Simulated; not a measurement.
# LaSe: response to strain

Aim: deform LaSe (zz strain of -2 %) and compute stress, forces and field gradients with LAPW, PAW and all-electron datasets made for the crystal.

Program: an electronic-structure code. Level of theory: DFT PBEsol, scalar-relativistic. These are calculated values, not measurements.

**1. Starting point**

The structure is cubic, space group Fm-3m (No. 225). Conventional cell: a = 6.048 Å, b = 6.048 Å, c = 6.048 Å, α = 90.00°, β = 90.00°, γ = 90.00°. Around La (site symmetry m-3m) lie 6 Se at 3.02 Å. Se (site symmetry m-3m) has 6 La at 3.02 Å as nearest neighbours.

Structure file:

```
CELL_PARAMETERS angstrom
0.00000 3.02400 3.02400
3.02400 0.00000 3.02400
3.02400 3.02400 0.00000
ATOMIC_POSITIONS crystal
La 0.00000 0.00000 0.00000
Se 0.50000 0.50000 0.50000
```

Atoms are numbered in the order of the input: La1, Se2.

**2. After the deformation**

Space group Fm-3m before, I4/mmm after.

**3. Full-potential LAPW**

input.yaml

```yaml
crystal:
  lattice:
    - [0.0, 3.024, 2.96352]
    - [3.024, 0.0, 2.96352]
    - [3.024, 3.024, 0.0]
  atoms:
    - { symbol: La, position: [0.0, 0.0, 0.0] }
    - { symbol: Se, position: [0.5, 0.5, 0.5] }
kpoints:
  mp_grid: { grid: [7, 7, 7] }
  band_path:
    path:
      - [0.0, 0.0, 0.0]
      - [0.0, 0.5, 0.5]
      - [0.25, 0.75, 0.5]
      - [0.0, 0.5, 0.0]
      - [0.0, 0.0, 0.0]
      - [0.5, 0.5, 0.0]
      - [0.3801541025, 0.6198458975, 0.0]
      - [-0.3801541025, 0.3801541025, 0.0]
      - [0.0, 0.0, 0.0]
    npoints: 5
scf:
  occupations: { method: fermi_dirac, width: 0.02 }
hamiltonian:
  xc: pbesol
  pseudopotentials: { kind: all_electron, lapw: { basis_error: 0.00025 } }
output:
  forces: true
  stress: true
  eigenvalues: true
```

The run is started by

```sh
dft run input.yaml --threads 1 --pin off --max-ram 3072MiB --backend cpu --events-out ev --progress --plain --runs-dir out
```

The log of the run (excerpt; [...] marks lines left out):

```text
LAPW: plane waves up to 7.503 Å⁻¹, error target 2.5e-4 eV per atom; small_component_spin mean_spin; Se in spheres of 1.463 Å, 24 of its electrons in bands, Dirac shells []; La in spheres of 1.500 Å, 29 of its electrons in bands, Dirac shells []
[...]
Pseudopotentials: kind: all_electron
Pseudopotential: La, LAPW, valence charge 29, Koelling and Harmon's equation, gaussian nucleus
Pseudopotential: Se, LAPW, valence charge 24, Koelling and Harmon's equation, gaussian nucleus
Functional definition: PBEsol
[...]
Crystal: 2 atoms, lattice volume = 54.200 Å³
Basis set: ecut = 214.48586392598986 eV, 387 PW (Γ), exchange–correlation at level 2
Bands: 32, of which v1, the nominal top of the filled ones, is band 27 counted from 1 (26 counted from 0)
Symmetry: 16 space group operations
Space group: I4/mmm (ITA 139), of the structure as read, at distance tolerance 3.8e-5 Å
k-points: 40 of 343
[...]
SCF iter   1: F=—  HF=-297104.320771 eV  |F-HF|=—  |Δ(HF+E_count)|=         —  Δρ=1.39e-2  dr2=2.07e-1  ethr=3.90e-4  ⟨swp⟩=2.5  Hψ=8150  notcnv=0
[...]
the basis was enlarged: its passes take 151.3 KiB over the memory plan, 1 of 1 planned eigensolver slots
[...]
SCF iter   9: F=-297104.254955 eV  HF=-297104.254955 eV  |F-HF|=4.43e-8  |Δ(HF+E_count)|=   1.69e-8  Δρ=8.55e-6  dr2=8.72e-8  ethr=6.65e-10  ⟨swp⟩=2.0  Hψ=3953  notcnv=0
[...]
NSCF: frozen V_eff on 41 k-points
SCF converged after 9 iterations
Free energy (F): -297104.254955 eV
[...]
E sigma→0 (E₀):  -297104.253388 eV
Entropy (-TS):   -0.003133 eV (-1.567 meV/atom)
Fermi energy:    14.806528 eV
[...]
--- Forces (eV/Å), atoms counted from 1 ---
  atom   1  La     0.00000000    -0.00000000     0.00000000
  atom   2  Se    -0.00000000     0.00000000     0.00000000
[...]
--- Stress (GPa, compression-positive) ---
       -0.587357       0.000000       0.000000
        0.000000      -0.587357       0.000000
        0.000000       0.000000       3.050903
  P = ⅓ Tr σ = 0.6254 GPa (6.254 kbar)
--- Band table (eV; the first three rows and the last of 40) ---
[...]
```

Wall time 9.6 s (1 thread of Intel Xeon 6975P-C (Granite Rapids), shared host); peak memory 0.39 GiB.

Read from it: pressure 0.63 GPa; no gap.

**4. PAW on the default files**

input.yaml

```yaml
crystal:
  lattice:
    - [0.0, 3.024, 2.96352]
    - [3.024, 0.0, 2.96352]
    - [3.024, 3.024, 0.0]
  atoms:
    - { symbol: La, position: [0.0, 0.0, 0.0] }
    - { symbol: Se, position: [0.5, 0.5, 0.5] }
kpoints:
  mp_grid: { grid: [7, 7, 7] }
scf:
  occupations: { method: fermi_dirac, width: 0.02 }
hamiltonian:
  xc: pbesol
  pseudopotentials: { kind: paw }
output:
  forces: true
  stress: true
  eigenvalues: true
  efg: { contact_densities: true }
  write_density: true
  write_potential: true
  elf: true
  volumetric_format: npy
```

The run is started by

```sh
dft run input.yaml --threads 1 --pin off --max-ram 3072MiB --backend cpu --events-out ev --progress --plain --runs-dir out
```

The log of the run:

```text
La: output.efg is read without spin–orbit coupling, which moves field gradients at and beside such atoms by some per cent and up to a factor of two; PAW files take it under magnetization.noncollinear and magnetization.spin_orbit
Engine: dft
Pseudopotentials: kind: paw
Pseudopotential: La, paw, valence charge 11, recommended cutoff 420 eV (normal)
Pseudopotential: Se, paw, valence charge 16, recommended cutoff 420 eV (normal)
[... 1 set-up line as earlier in the session ...]
  exchange = pbesol_x
  correlation = pbesol_c
Crystal: 2 atoms, lattice volume = 54.200 Å³
Basis set: ecut = 420 eV, 1049 PW (Γ), exchange–correlation on 60×60×60 points (8 copies of the dense FFT grid, shifted against one another)
Bands: 18, of which v1, the nominal top of the filled ones, is band 14 counted from 1 (13 counted from 0)
[... 2 set-up lines as earlier in the session ...]
k-points: 40 of 343
Non-local potential: La, projectors of the file, l = 0: 3, l = 1: 2, l = 2: 2, l = 3: 3
Non-local potential: Se, projectors of the file, l = 0: 2, l = 1: 2, l = 2: 3, l = 3: 1
PAW form: soft (Blöchl's): semilocal exchange-correlation on the pseudo side does not see the compensation charge
PAW frozen core: La, regenerated for the run's functional, and the local potential with it (the file was generated under x = pbe(κ = 0.804, μ = 0.2195149727645171), c = pbe(β = 0.06672455060314922))
PAW frozen core: Se, regenerated for the run's functional, and the local potential with it (the file was generated under x = pbe(κ = 0.804, μ = 0.2195149727645171), c = pbe(β = 0.06672455060314922))
PAW one-centre angular grid: La, 590 points (default); XC on 64 Gauss nodes
PAW one-centre angular grid: Se, 590 points (default); XC on 64 Gauss nodes
Initial density: superposition of atomic densities (neutral atoms: chi_scale 0, normalization atom), corrected by the library's trained network
Initial wavefunctions: pseudopotential atomic-orbital guess
Functional: x = pbesol(κ = 0.804, μ = 0.12345679012345678), c = pbesol(β = 0.046)
SCF iter   1: F=—  HF=-11589.520664 eV  |F-HF|=—  |Δ(HF+E_count)|=         —  Δρ=2.21e-3  dr2=3.64e-3  ethr=1.77e-3  ⟨swp⟩=4.3  Hψ=2916  notcnv=0
preconditioner: auto → Kerker (q_TF=auto, 2.429 Å⁻¹)  [metal: Δε(μ)=0.042 eV  Ē_g=11.645 eV  σ=0.020 eV  W_gap=0.43  n_scr=14 (ndim 8)  ℏωp=19.5 eV  f_vac=0.000  D(μ)=2.35/eV (n_scr^D=14)]
SCF iter   2: F=—  HF=-11589.519034 eV  |F-HF|=—  |Δ(HF+E_count)|=   1.63e-3  Δρ=1.25e-3  dr2=1.09e-3  ethr=1.35e-5  ⟨swp⟩=2.3  Hψ=1703  notcnv=0  defer=5
SCF iter   3: F=—  HF=-11589.518866 eV  |F-HF|=—  |Δ(HF+E_count)|=   1.68e-4  Δρ=4.97e-4  dr2=1.99e-4  ethr=4.03e-6  ⟨swp⟩=2.6  Hψ=1122  notcnv=0  defer=5
SCF iter   4: F=—  HF=-11589.518835 eV  |F-HF|=—  |Δ(HF+E_count)|=   3.06e-5  Δρ=1.46e-4  dr2=1.08e-5  ethr=7.37e-7  ⟨swp⟩=2.0  Hψ=895  notcnv=0  defer=5
SCF iter   5: F=—  HF=-11589.518832 eV  |F-HF|=—  |Δ(HF+E_count)|=   3.28e-6  Δρ=3.58e-5  dr2=7.05e-7  ethr=4.02e-8  ⟨swp⟩=2.1  Hψ=1251  notcnv=0  defer=5
SCF iter   6: F=-11589.518832 eV  HF=-11589.518832 eV  |F-HF|=1.88e-8  |Δ(HF+E_count)|=   1.91e-7  Δρ=9.13e-6  dr2=5.95e-8  ethr=3.70e-10  ⟨swp⟩=9.4  Hψ=5139  notcnv=0
SCF 1 converged in 6 iterations: F = -11589.518832 eV  dr2 = 5.95e-8
SCF converged after 6 iterations
Free energy (F): -11589.518832 eV
Harris-Foulkes:  -11589.518832 eV  (|F-HF|=1.88e-8)
Internal energy: -11589.515689 eV  (E = F + TS)
E sigma→0 (E₀):  -11589.517261 eV
Entropy (-TS):   -0.003143 eV (-1.571 meV/atom)
Fermi energy:    12.474880 eV
--- Per-component energies (eV) ---
  E_band       = -370.809255
  E_kinetic    = 313.471177
  E_local      = -2781.343609  (includes V_loc(G=0)·N_el)
  E_nonlocal   = -494.871645
  E_hartree    = 1343.570042
  E_xc         = -243.283318
  E_vxc        = -247.518519  (∫ρ·V_xc dr)
  E_paw        = -7197.259750  (= ΣΔE_a)
  E_vpaw       = 152.316363  (= ΣTr[D̂ρ^β])
  E_aug_tail   = -0.000593  (compensation charges beyond the density's cutoff)
  E_ewald      = -2530.975953
  E_core_change = 1.177960  (= ΣΔE_core)
  E_smearing   = -0.003143  (= −TS)
  E_closure    = -0.000000  (closes the sum)
  Σ components = -11589.518832   (vs F -11589.518832, Δ=0.00e0)
--- Forces (eV/Å), atoms counted from 1 ---
  atom   1  La    -0.00000000     0.00000000    -0.00000000
  atom   2  Se     0.00000000     0.00000000     0.00000000
  max |Σ_I F_I| component: 1.58e-30 eV/Å
--- Stress (GPa, compression-positive) ---
       -0.611912       0.000000       0.000000
        0.000000      -0.611912      -0.000000
        0.000000       0.000000       3.025659
  P = ⅓ Tr σ = 0.6006 GPa (6.006 kbar)
--- PAW observables at the nuclei: V_zz in 10²¹ V/m², potentials from the cell's mean, atoms counted from 1 ---
  atom   1  La V_zz =    -3.394020   η = 0.0000   by run symmetry: allowed
            electrostatic potential = -9876.846604 V   contact ρ = 2244007.002115 e/Å³
  atom   2  Se V_zz =    -2.193778   η = 0.0000   by run symmetry: allowed
            electrostatic potential = -4714.576994 V   contact ρ = 262388.016182 e/Å³
--- Band table (eV; the first three rows and the last of 40) ---
  k-point 0: bands = ["-36.1064", "-36.1001", "-36.0971", "-36.0914", "-36.0914", "-20.7265", "-4.3114", "-4.2919", "-4.2919", "-1.7895", "9.4447", "9.4447", "9.5358", "12.4316", "12.4316", "12.6022", "13.3344", "13.3642"]
  k-point 1: bands = ["-36.1064", "-36.1001", "-36.0971", "-36.0914", "-36.0914", "-20.7155", "-4.5780", "-4.3088", "-4.3016", "-1.4496", "8.7156", "9.0219", "9.0678", "12.4436", "12.7197", "12.8165", "13.7591", "13.8030"]
  k-point 2: bands = ["-36.1064", "-36.1001", "-36.0970", "-36.0914", "-36.0914", "-20.6907", "-5.0545", "-4.3232", "-4.3200", "-0.8227", "7.5355", "8.3415", "8.3540", "12.6932", "13.3549", "13.3976", "14.0320", "14.0578"]
  k-point 39: bands = ["-36.1064", "-36.1003", "-36.0971", "-36.0913", "-36.0913", "-20.6462", "-4.8587", "-4.6638", "-4.5110", "-1.4555", "8.7227", "8.8232", "8.9916", "11.0769", "13.8609", "13.9066", "14.0593", "14.0723"]
```

It took 3 s on 1 thread of Intel Xeon 6975P-C (Granite Rapids), shared host; peak memory 0.49 GiB.

Result: pressure 0.60 GPa; no gap; Vzz La1 -3.39 (η = 0.00), Se2 -2.19 (η = 0.00) (10²¹ V/m²).

The fields are shown in the conventional cell of this run's space group, carried over from its grid by interpolation.

Density in a lattice plane of the grid's cell (edges 4.28 and 5.93 Å, at 0.000 of the third edge), which holds La and Se.

Values in e/Å³, 12 rows by 8 columns:
```
 1.61  1.49  0.42  0.08  0.06  0.08  0.42  1.49
 0.82  0.50  0.14  0.06  0.05  0.06  0.14  0.50
 0.27  0.19  0.09  0.05  0.04  0.05  0.09  0.19
 0.60  0.42  0.17  0.07  0.05  0.07  0.17  0.42
 7.54  1.66  0.36  0.11  0.06  0.11  0.36  1.66
45.31  5.62  0.48  0.12  0.07  0.12  0.48  5.62
 7.54  1.66  0.36  0.11  0.06  0.11  0.36  1.66
 0.60  0.42  0.17  0.07  0.05  0.07  0.17  0.42
 0.27  0.19  0.09  0.05  0.04  0.05  0.09  0.19
 0.82  0.50  0.14  0.06  0.05  0.06  0.14  0.50
 1.61  1.49  0.42  0.08  0.06  0.08  0.42  1.49
 1.39  1.67  0.64  0.10  0.07  0.10  0.64  1.67
```
Columns run along the first of these edges and rows up along the second, over one cell in 8 and 12 even steps from the bottom left corner. Atoms in the plane (fractional): La at (0.00, 0.00), Se at (0.00, 0.50).

ELF in the same plane.

Values, 12 rows by 8 columns:
```
0.52 0.82 0.55 0.08 0.11 0.08 0.55 0.82
0.74 0.59 0.16 0.09 0.14 0.09 0.16 0.59
0.24 0.21 0.16 0.14 0.15 0.14 0.16 0.21
0.77 0.74 0.58 0.25 0.14 0.25 0.58 0.74
0.55 0.76 0.74 0.34 0.11 0.34 0.74 0.76
0.08 0.60 0.76 0.38 0.10 0.38 0.76 0.60
0.55 0.76 0.74 0.34 0.11 0.34 0.74 0.76
0.77 0.74 0.58 0.25 0.14 0.25 0.58 0.74
0.24 0.21 0.16 0.14 0.15 0.14 0.16 0.21
0.74 0.59 0.16 0.09 0.14 0.09 0.16 0.59
0.52 0.82 0.55 0.08 0.11 0.08 0.55 0.82
0.02 0.62 0.68 0.08 0.10 0.08 0.68 0.62
```
Columns run along the first of these edges and rows up along the second, over one cell in 8 and 12 even steps from the bottom left corner. Atoms in the plane (fractional): La at (0.00, 0.00), Se at (0.00, 0.50).

Both are smooth fields of the valence electrons: close to the nuclei they are not physical.

Outside the cores ELF peaks at 0.79 in the shell around Se, 0.8 Å from Se.

**5. All-electron PAW on datasets made for the crystal**

input.yaml, as its differences from that of step 4:

```diff
@@ -14,3 +14,3 @@
   xc: pbesol
-  pseudopotentials: { kind: paw }
+  pseudopotentials: { kind: all_electron, datasets: crystal }
 output:
@@ -20,5 +20 @@
   efg: { contact_densities: true }
-  write_density: true
-  write_potential: true
-  elf: true
-  volumetric_format: npy
```

The run is started by

```sh
dft run input.yaml --threads 1 --pin off --max-ram 3072MiB --backend cpu --events-out ev --progress --plain --runs-dir out
```

The log of the run (excerpt; [...] marks lines left out):

```text
[...]
band count auto-derived: 22 (N_el = 17.0; filled up to band 9; 13 by the electrons, moments and atoms)
La: output.efg is read without spin–orbit coupling, which moves field gradients at and beside such atoms by some per cent and up to a factor of two; PAW files take it under magnetization.noncollinear and magnetization.spin_orbit
[...]
[... 1 set-up line as earlier in the session ...]
Pseudopotential: La, paw, valence charge 11, recommended cutoff 260 eV (normal), Koelling and Harmon's equation, gaussian nucleus
Pseudopotential: Se, paw, valence charge 16, recommended cutoff 260 eV (normal), Koelling and Harmon's equation, gaussian nucleus
[... 1 set-up line as earlier in the session ...]
[...]
Crystal: 2 atoms, lattice volume = 54.200 Å³
Basis set: ecut = 260 eV, 531 PW (Γ), exchange–correlation on 48×48×48 points (8 copies of the dense FFT grid, shifted against one another)
[...]
--- Stress (GPa, compression-positive) ---
       -0.588279       0.000000       0.000000
        0.000000      -0.588279       0.000000
        0.000000       0.000000       3.048990
  P = ⅓ Tr σ = 0.6241 GPa (6.241 kbar)
  It holds what live shells' own plane waves past their cutoff add
--- PAW observables at the nuclei: V_zz in 10²¹ V/m², potentials from the cell's mean, atoms counted from 1 ---
  atom   1  La V_zz =    -3.440846   η = 0.0000   by run symmetry: allowed
            electrostatic potential = -9874.588441 V   contact ρ = 2243555.036805 e/Å³
  atom   2  Se V_zz =    -2.222900   η = 0.0000   by run symmetry: allowed
            electrostatic potential = -4712.913486 V   contact ρ = 262455.922419 e/Å³
--- Band table (eV; the first three rows and the last of 40) ---
  k-point 0: bands = ["-18.3937", "-1.9798", "-1.9597", "-1.9597", "0.5414", "11.7759", "11.7759", "11.8668", "14.7623", "14.7623", "14.9329", "15.6646", "15.6942", "15.9621", "16.0962", "16.6056", "16.6056", "16.6168", "17.0720", "17.0720"]
[...]
```

Wall time 5.7 s (1 thread of Intel Xeon 6975P-C (Granite Rapids), shared host); peak memory 0.57 GiB.

In short: pressure 0.62 GPa; no gap; Vzz La1 -3.44 (η = 0.00), Se2 -2.22 (η = 0.00) (10²¹ V/m²).

**6. Stress and forces compared**

Stress (GPa, compression positive):

| method | xx | yy | zz | yz | xz | xy |
| --- | --- | --- | --- | --- | --- | --- |
| LAPW | -0.59 | -0.59 | 3.05 | 0.00 | 0.00 | 0.00 |
| PAW | -0.61 | -0.61 | 3.03 | 0.00 | 0.00 | 0.00 |
| crystal datasets | -0.59 | -0.59 | 3.05 | 0.00 | 0.00 | 0.00 |

| method | pressure (GPa) | Vzz La1 (10²¹ V/m²) | Vzz Se2 (10²¹ V/m²) | SCF cycles, all passes |
| --- | --- | --- | --- | --- |
| LAPW | 0.63 | – | – | 9 |
| PAW | 0.60 | -3.39 | -2.19 | 6 |
| crystal datasets | 0.62 | -3.44 | -2.22 | 8 |

**7. Summary of results**

| quantity | value |
| --- | --- |
| pressure | LAPW 0.63, PAW 0.60, crystal datasets 0.62 GPa |
| largest shear or deviatoric stress (LAPW) | 2.43 GPa |

In words: The largest part of the stress beyond the pressure is 2.43 GPa in size, in the zz component; the atoms are carried along and not relaxed. No run of the undeformed cell stands beside it, so the pressure holds what the given cell had before the change. PAW: stress within 0.03 GPa of LAPW. Crystal datasets: stress within 0.01 GPa of LAPW. Spin-orbit coupling is left out, though the cell holds La; in elements this heavy it can shift bands and gaps by tenths of an eV.
